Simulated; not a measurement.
# HfSiO4: field gradients as cell or settings change, part 3 of 4

Aim: follow the field gradients at the nuclei of HfSiO4 through further changes. The cell is a COD entry. Its positions were relaxed in an earlier run. Planned: ions relaxed at fixed cell; a check of dispersion with method with width; functional r2SCAN at the relaxed positions; a check of hubbard.

DFT, PBE, plane-wave PAW, default files, scalar-relativistic, frozen cores, as far as a step names no other. Earlier steps stand in the parts before.

### 4 Functional r2SCAN at the relaxed positions

The input, input.yaml:

```yaml
crystal:
  lattice:
    - [-3.28625, 3.28625, 2.9816]
    - [3.28625, -3.28625, 2.9816]
    - [3.28625, 3.28625, -2.9816]
  atoms:
    - { symbol: Hf, position: [0.75, 0.25, 0.5] }
    - { symbol: Hf, position: [0.0, 0.0, 0.0] }
    - { symbol: Si, position: [0.25, 0.75, 0.5] }
    - { symbol: Si, position: [0.5, 0.5, 0.0] }
    - { symbol: O, position: [0.1340001784, 0.3192780827, 0.8147220957] }
    - { symbol: O, position: [0.0692780827, 0.754555987, 0.6852779043] }
    - { symbol: O, position: [0.504555987, 0.3192780827, 0.1852779043] }
    - { symbol: O, position: [0.0692780827, 0.3840001784, 0.3147220957] }
    - { symbol: O, position: [0.6159998216, 0.9307219173, 0.6852779043] }
    - { symbol: O, position: [0.6807219173, 0.8659998216, 0.1852779043] }
    - { symbol: O, position: [0.245444013, 0.9307219173, 0.3147220957] }
    - { symbol: O, position: [0.6807219173, 0.495444013, 0.8147220957] }
kpoints:
  mp_grid: { grid: [7, 7, 7] }
scf:
  occupations: { method: fermi_dirac, width: 0.02 }
hamiltonian:
  xc: r2scan
  pseudopotentials: { kind: paw, frozen_core: stored }
output:
  forces: true
  stress: true
  populations: true
  efg: { quadrupole_moments_barn: { Hf: 3.365, O: -0.02558 } }
  write_density: true
  write_potential: true
  elf: true
  volumetric_format: npy
```

On the command line:

```bash
> dft run input.yaml --threads 4 --pin off --max-ram 8192MiB --backend cpu --events-out ev --progress --plain --runs-dir out
```

Standard output:

```text
Warning: RAYON_NUM_THREADS=4 ignored (pool sized by the plan → 4); use --threads N
Hf: output.efg is read without spin–orbit coupling, which moves field gradients at and beside such atoms by some per cent and up to a factor of two; PAW files take it under magnetization.noncollinear and magnetization.spin_orbit
Engine: dft, x86_64-unknown-linux-gnu
Pseudopotentials: kind: paw
Pseudopotential: Hf, paw, valence charge 26, recommended cutoff 500 eV (meta_gga), Hf.paw
Pseudopotential: Si, paw, valence charge 4, recommended cutoff 500 eV (meta_gga), Si.paw
Pseudopotential: O, paw, valence charge 6, recommended cutoff 500 eV (meta_gga), O.paw
Functional definition: r2SCAN
  parameter k0 = 0.174
  parameter k1 = 0.065
  parameter a1 = 4.9479
  exchange = r2scan_x(k0 = k0, k1 = k1, a1 = a1)
  correlation = r2scan_c
Crystal: 12 atoms, lattice volume = 128.798 Å³
Basis set: ecut = 500 eV, 3231 PW (Γ), exchange–correlation on 180×180×180 points (64 copies of the dense FFT grid, shifted against one another)
Bands: 66, of which v1, the nominal top of the filled ones, is band 54 counted from 1 (53 counted from 0)
Symmetry: 16 space group operations
Space group: I41/amd (ITA 141), of the structure as read, at distance tolerance 5.1e-5 Å
k-points: 40 of 343
Non-local potential: Hf, projectors of the file, l = 0: 3, l = 1: 2, l = 2: 2, l = 3: 3
Non-local potential: Si, projectors of the file, l = 0: 2, l = 1: 2, l = 2: 2
Non-local potential: O, projectors of the file, l = 0: 2, l = 1: 2, l = 2: 1
PAW form: soft (Blöchl's): semilocal exchange-correlation on the pseudo side does not see the compensation charge
PAW frozen core: Hf, as the file was generated: the input asks for it (`frozen_core: stored`)
PAW frozen core: Si, as the file was generated: the input asks for it (`frozen_core: stored`)
PAW frozen core: O, as the file was generated: the input asks for it (`frozen_core: stored`)
PAW one-centre angular grid: Hf, 974 points (default); XC on 160 Gauss nodes
PAW one-centre angular grid: Si, 302 points (default); XC on 160 Gauss nodes
PAW one-centre angular grid: O, 302 points (default); XC on 160 Gauss nodes
Initial density: superposition of atomic densities (neutral atoms: chi_scale 0, normalization atom), corrected by the library's trained network
Initial wavefunctions: pseudopotential atomic-orbital guess
Functional: x = r2scan, c = r2scan; τ floored in thin density (d = 2e-4 eV/Å³)
SCF iter   1: F=—  HF=-37313.259255 eV  |F-HF|=—  |Δ(HF+E_count)|=         —  Δρ=9.52e-3  dr2=1.00e-1  dr2_τ=9.76e-1  ethr=1.77e-3  ⟨swp⟩=6.0  Hψ=10496  notcnv=0  defer=18
preconditioner: auto → Resta (q_TF=auto, 2.649 Å⁻¹)  ε∞=4.2  [insulator: Δε(μ)=6.162 eV  Ē_g=18.752 eV  σ=0.020 eV  W_gap=1.00  n_scr=42 (ndim 8)  ℏωp=33.4 eV  f_vac=0.043  D(μ)=0.00/eV (n_scr^D=0)  ε∞_Penn≈4.2]
SCF iter   2: F=—  HF=-37313.537662 eV  |F-HF|=—  |Δ(HF+E_count)|=   2.78e-1  Δρ=5.45e-3  dr2=2.71e-2  dr2_τ=3.40e-3  ethr=9.27e-5  ⟨swp⟩=3.0  Hψ=5744  notcnv=0  defer=164
SCF iter   3: F=—  HF=-37313.536804 eV  |F-HF|=—  |Δ(HF+E_count)|=   8.58e-4  Δρ=3.08e-3  dr2=5.75e-3  dr2_τ=9.60e-4  ethr=2.51e-5  ⟨swp⟩=2.0  Hψ=4312  notcnv=0  defer=164
SCF iter   4: F=—  HF=-37313.536855 eV  |F-HF|=—  |Δ(HF+E_count)|=   5.09e-5  Δρ=6.29e-4  dr2=4.54e-4  dr2_τ=1.08e-4  ethr=5.32e-6  ⟨swp⟩=2.0  Hψ=4312  notcnv=0  defer=164
SCF iter   5: F=—  HF=-37313.536847 eV  |F-HF|=—  |Δ(HF+E_count)|=   8.53e-6  Δρ=1.66e-4  dr2=2.01e-5  dr2_τ=2.84e-6  ethr=4.20e-7  ⟨swp⟩=2.0  Hψ=4444  notcnv=0  defer=164
SCF iter   6: F=—  HF=-37313.536983 eV  |F-HF|=—  |Δ(HF+E_count)|=   1.37e-4  Δρ=3.76e-5  dr2=1.39e-6  dr2_τ=1.61e-7  ethr=1.86e-8  ⟨swp⟩=2.0  Hψ=4316  notcnv=0  defer=164
SCF iter   7: F=—  HF=-37313.536983 eV  |F-HF|=—  |Δ(HF+E_count)|=   8.16e-9  Δρ=1.25e-5  dr2=2.08e-7  dr2_τ=1.51e-8  ethr=1.29e-9  ⟨swp⟩=2.0  Hψ=4316  notcnv=0  defer=164
SCF iter   8: F=-37313.536983 eV  HF=-37313.536983 eV  |F-HF|=7.42e-10  |Δ(HF+E_count)|=   1.87e-8  Δρ=1.52e-6  dr2=3.24e-9  dr2_τ=4.81e-10  ethr=9.26e-11  ⟨swp⟩=14.7  Hψ=17959  notcnv=0
SCF 1 converged in 8 iterations: F = -37313.536983 eV  dr2 = 3.24e-9
SCF converged after 8 iterations
Free energy (F): -37313.536983 eV
Harris-Foulkes:  -37313.536983 eV  (|F-HF|=7.42e-10)
Internal energy: -37313.536983 eV  (E = F + TS)
E sigma→0 (E₀):  -37313.536983 eV
Fermi energy:    12.657657 eV
--- Per-component energies (eV) ---
  E_band       = -285.792028
  E_kinetic    = 2358.970564
  E_local      = -15963.054590  (includes V_loc(G=0)·N_el)
  E_nonlocal   = -2066.923476
  E_hartree    = 7148.121180
  E_xc         = -1263.195415
  E_vxc        = -1540.710336  (∫ρ·V_xc dr)
  E_paw        = -16226.288669  (= ΣΔE_a)
  E_vpaw       = 2541.798587  (= ΣTr[D̂ρ^β])
  E_aug_tail   = 0.008419  (compensation charges beyond the density's cutoff)
  E_vtau       = 87.873698  (kinetic-family band-sum trace: ∫τ·v_τ [+ j·A + Jᵃ·Aᵃ] dr)
  E_ewald      = -11301.174995
  E_smearing   = -0.000000  (= −TS)
  E_closure    = 0.000000  (closes the sum)
  Σ components = -37313.536983   (vs F -37313.536983, Δ=0.00e0)
--- Forces (eV/Å), atoms counted from 1 ---
  atom   1  Hf     0.00000000     0.00000000    -0.00000000
  atom   2  Hf    -0.00000000     0.00000000     0.00000000
  atom   3  Si    -0.00000000     0.00000000     0.00000000
  atom   4  Si     0.00000000     0.00000000    -0.00000000
  atom   5  O     -0.00000000     0.23980611     0.19460252
  atom   6  O     -0.23980611     0.00000000     0.19460252
  atom   7  O     -0.00000000    -0.23980611     0.19460252
  atom   8  O      0.23980611     0.00000000     0.19460252
  atom   9  O      0.00000000    -0.23980611    -0.19460252
  atom  10  O     -0.23980611    -0.00000000    -0.19460252
  atom  11  O      0.00000000     0.23980611    -0.19460252
  atom  12  O      0.23980611     0.00000000    -0.19460252
  max |Σ_I F_I| component: 1.39e-16 eV/Å
--- Stress (GPa, compression-positive) ---
        0.462745       0.000000       0.000000
        0.000000       0.462745      -0.000000
        0.000000      -0.000000       0.453695
  P = ⅓ Tr σ = 0.4597 GPa (4.597 kbar)
--- PAW observables at the nuclei: V_zz in 10²¹ V/m², potentials from the cell's mean, atoms counted from 1 ---
  atom   1  Hf V_zz =   +14.213392   η = 0.0000   by run symmetry: allowed   C_q = +1156.4775 MHz
            electrostatic potential = -14176.487980 V   contact ρ = none
  atom   2  Hf V_zz =   +14.213392   η = 0.0000   by run symmetry: allowed   C_q = +1156.4775 MHz
            electrostatic potential = -14176.487980 V   contact ρ = none
  atom   3  Si V_zz =    -2.045497   η = 0.0000   by run symmetry: allowed
            electrostatic potential = -1361.833290 V   contact ρ = none
  atom   4  Si V_zz =    -2.045497   η = 0.0000   by run symmetry: allowed
            electrostatic potential = -1361.833290 V   contact ρ = none
  atom   5  O  V_zz =    +4.944971   η = 0.8192   by run symmetry: allowed   C_q = -3.0586 MHz
            electrostatic potential = -626.573690 V   contact ρ = none
  atom   6  O  V_zz =    +4.944971   η = 0.8192   by run symmetry: allowed   C_q = -3.0586 MHz
            electrostatic potential = -626.573690 V   contact ρ = none
  atom   7  O  V_zz =    +4.944971   η = 0.8192   by run symmetry: allowed   C_q = -3.0586 MHz
            electrostatic potential = -626.573690 V   contact ρ = none
  atom   8  O  V_zz =    +4.944971   η = 0.8192   by run symmetry: allowed   C_q = -3.0586 MHz
            electrostatic potential = -626.573690 V   contact ρ = none
  atom   9  O  V_zz =    +4.944971   η = 0.8192   by run symmetry: allowed   C_q = -3.0586 MHz
            electrostatic potential = -626.573690 V   contact ρ = none
  atom  10  O  V_zz =    +4.944971   η = 0.8192   by run symmetry: allowed   C_q = -3.0586 MHz
            electrostatic potential = -626.573690 V   contact ρ = none
  atom  11  O  V_zz =    +4.944971   η = 0.8192   by run symmetry: allowed   C_q = -3.0586 MHz
            electrostatic potential = -626.573690 V   contact ρ = none
  atom  12  O  V_zz =    +4.944971   η = 0.8192   by run symmetry: allowed   C_q = -3.0586 MHz
            electrostatic potential = -626.573690 V   contact ρ = none
--- Band table (eV; the first three rows and the last of 40) ---
  k-point 0: bands = ["-52.2328", "-52.2238", "-20.3752", "-20.3752", "-20.3045", "-20.2843", "-20.1811", "-20.1811", "-10.4971", "-9.4496", "-8.6850", "-8.5472", "-8.0930", "-8.0930", "-8.0201", "-8.0201", "-0.6038", "-0.5995", "-0.5960", "-0.5960", "-0.5765", "-0.5765", "-0.5723", "-0.5710", "-0.5683", "-0.5674", "-0.5637", "-0.5637", "-0.5575", "-0.5575", "1.8603", "3.4753", "3.7587", "4.2613", "4.2613", "5.0093", "5.3541", "5.4933", "6.3286", "6.5348", "6.5348", "6.7461", "7.1690", "7.1690", "8.0501", "8.0501", "8.8486", "8.8486", "8.8551", "8.9962", "9.0852", "9.0884", "9.0884", "9.6523", "16.0787", "16.3751", "16.5321", "16.5321", "16.6245", "17.4649", "17.6349", "17.7210", "17.7210", "18.5658", "19.7079", "20.2929"]
  k-point 1: bands = ["-52.2324", "-52.2242", "-20.3823", "-20.3665", "-20.2982", "-20.2868", "-20.1917", "-20.1778", "-10.4224", "-9.4569", "-8.6545", "-8.5303", "-8.1348", "-8.1184", "-8.0927", "-8.0523", "-0.6059", "-0.5994", "-0.5981", "-0.5932", "-0.5803", "-0.5762", "-0.5756", "-0.5738", "-0.5717", "-0.5688", "-0.5681", "-0.5619", "-0.5563", "-0.5546", "2.0330", "3.6106", "3.8890", "4.2247", "4.2606", "5.1817", "5.4725", "5.6379", "5.9236", "6.2015", "6.7906", "6.9136", "7.0246", "7.0658", "8.0430", "8.1084", "8.7496", "8.7721", "8.8373", "8.8788", "8.9039", "8.9914", "9.1119", "9.5644", "16.0021", "16.1960", "16.4694", "16.5175", "16.9714", "17.5721", "17.5721", "17.6609", "17.9040", "18.9022", "19.8975", "20.2959"]
  k-point 2: bands = ["-52.2311", "-52.2255", "-20.3880", "-20.3415", "-20.3283", "-20.2513", "-20.2207", "-20.1774", "-10.2151", "-9.5055", "-8.5698", "-8.4824", "-8.2523", "-8.2374", "-8.1855", "-8.1405", "-0.6073", "-0.6064", "-0.5947", "-0.5909", "-0.5892", "-0.5885", "-0.5814", "-0.5785", "-0.5713", "-0.5693", "-0.5693", "-0.5579", "-0.5543", "-0.5541", "2.5022", "3.9199", "4.1548", "4.2527", "4.3442", "5.4414", "5.4885", "5.6302", "5.7841", "5.9389", "6.6420", "6.7408", "6.9822", "7.2763", "7.8154", "8.2760", "8.2766", "8.5000", "8.6086", "8.7664", "8.8052", "8.9345", "9.0597", "9.3418", "15.8605", "15.9015", "16.4920", "16.5496", "17.3174", "17.3892", "17.6758", "18.1587", "18.1703", "19.4287", "20.0950", "20.3418"]
  k-point 39: bands = ["-52.2285", "-52.2281", "-20.3884", "-20.3864", "-20.3017", "-20.2878", "-20.1743", "-20.1699", "-9.9348", "-9.8808", "-8.6919", "-8.6915", "-8.1658", "-8.1237", "-8.0337", "-8.0029", "-0.6069", "-0.6004", "-0.5967", "-0.5915", "-0.5843", "-0.5828", "-0.5801", "-0.5772", "-0.5696", "-0.5690", "-0.5649", "-0.5644", "-0.5595", "-0.5547", "2.6376", "2.7528", "4.3382", "4.3813", "4.7561", "4.9460", "5.8204", "5.9577", "6.4597", "6.5693", "6.5808", "6.5991", "7.6717", "7.8338", "7.8430", "7.8537", "8.0433", "8.1653", "8.2904", "8.4721", "8.5281", "8.6073", "8.7005", "8.7905", "16.4542", "16.4819", "16.9652", "17.0064", "17.0383", "17.0413", "17.7194", "17.7751", "18.8104", "18.8839", "20.0486", "20.2013"]
--- Löwdin populations: 12 sites ---
  site symbol       q [e]
     0     Hf     24.3875
     1     Hf     24.3875
     2     Si      2.2723
     3     Si      2.2723
     4      O      6.7562
     5      O      6.7562
     6      O      6.7562
     7      O      6.7562
     8      O      6.7562
     9      O      6.7562
    10      O      6.7562
    11      O      6.7562
  spilling = 0.005840 (of n_electrons = 108.000000)
```

Wall time 8.5 s (4 threads of AMD EPYC 9R14 (Zen 4), shared host); peak memory 1.1 GiB.

State: gap on the mesh 6.05 eV, largest force 0.309 eV/Å, pressure 0.5 GPa.

What changed since step 2 (V_zz in 10²¹ V/m²):

| site | atoms | V_zz, PBE, rigid cores | V_zz, r2SCAN, rigid cores | η, PBE, rigid cores | η, r2SCAN, rigid cores |
| --- | --- | --- | --- | --- | --- |
| Hf | 1, 2 | 13.76 | 14.21 | 0.00 | 0.00 |
| Si | 3, 4 | -1.98 | -2.05 | 0.00 | 0.00 |
| O | 5, 6, 7, … | 4.96 | 4.94 | 0.85 | 0.82 |

The sizes of the gradients above 0.15 moved by 3 % in the median, 3 % at the site that moves most (small gradients counted from 0.15; Hf, 13.76 to 14.21). The cutoff follows the datasets, from 420 to 500 eV. With rigid cores the core electrons don't respond to the crystal's field.

Axes a, b and c in the maps are those of this run's conventional cell (a, b, c = 6.572, 6.572, 5.963 Å).

Density in a lattice plane of the grid's cell (edges 6.57 and 5.96 Å, at 0.000 of the third edge), which holds Hf and Si and O.

Ten even steps from '0' (0.04 e/Å³) to '9' (35.47 e/Å³):
```
641000000000000000000014
110000000000000000000001
000000000002320000000000
000000000026862000000000
000011000026862000011000
000111100002320000111100
000011000000000000011000
000000000000000000000000
000000000000000000000000
000000000000000000000000
000000000000000000000000
000000000000000000000000
000000000000000000000000
000000000000000000000000
000000000000000000000000
110000011100000111000001
641000111100000111100014
972000011000000011000027
```
Columns run along the first of these edges and rows up along the second, over one cell in 24 and 18 even steps from the bottom left corner. Atoms in the plane (fractional): Hf at (0.50, 0.75), Hf at (0.00, 0.00), Si at (0.50, 0.25), Si at (0.00, 0.50), O at (0.69, 0.07), O at (0.31, 0.07), O at (0.19, 0.68), O at (0.81, 0.68).

ELF in the same plane.

Ten even steps from ' ' (0.02) to '@' (0.85):
```
@@@@@@==  ::**%%@@##==..  ..==##@@%%**::  ==@@@@
%%##++..    ..::::..::==++==::..::::..    ..++##
::....==****--    --##@@@@@@##--    --++**==....
  ::**@@@@@@%%++..++@@@@@@@@@@++..++%%@@@@@@**::
..==%%%%****@@%%::++@@@@@@@@@@++::%%@@****%%%%==
..++@@##--==%%@@--::##@@@@@@##::--@@%%==--##@@++
..++@@@@%%%%@@%%--  ::==++==::  --%%@@%%%%@@@@++
..::##@@@@%%##++..              ..++##%%@@@@##::
**..::++**++--..                  ..--++**++::..
..    ......        ..........        ......    
........          ..............          ......
......            ....      ....            ....
....        ..----::....--....::----..        ..
          --**##%%%%++..--::++%%%%##**--        
::..    ::##@@@@@@@@@@==  ==@@@@@@@@@@##::    ..
%%##++..==@@@@****%%@@++..++@@%%****@@@@==..++%%
@@@@%%==--@@%%====%%%%++..++%%%%====%%@@--==%%@@
%%@@@@++::##@@%%@@@@%%--  --%%@@@@@@@@##::++@@@@
```
Columns run along the first of these edges and rows up along the second, over one cell in 24 and 18 even steps from the bottom left corner. Atoms in the plane (fractional): Hf at (0.50, 0.75), Hf at (0.00, 0.00), Si at (0.50, 0.25), Si at (0.00, 0.50), O at (0.69, 0.07), O at (0.31, 0.07), O at (0.19, 0.68), O at (0.81, 0.68).

Both are smooth fields of the valence electrons: close to the nuclei they are not physical.

The highest ELF values outside the cores: 0.86 on the O–Si line, 0.7 Å from O; 0.85 in the shell around O, 0.7 Å from O.

(Part 3 of 4 ends here.)
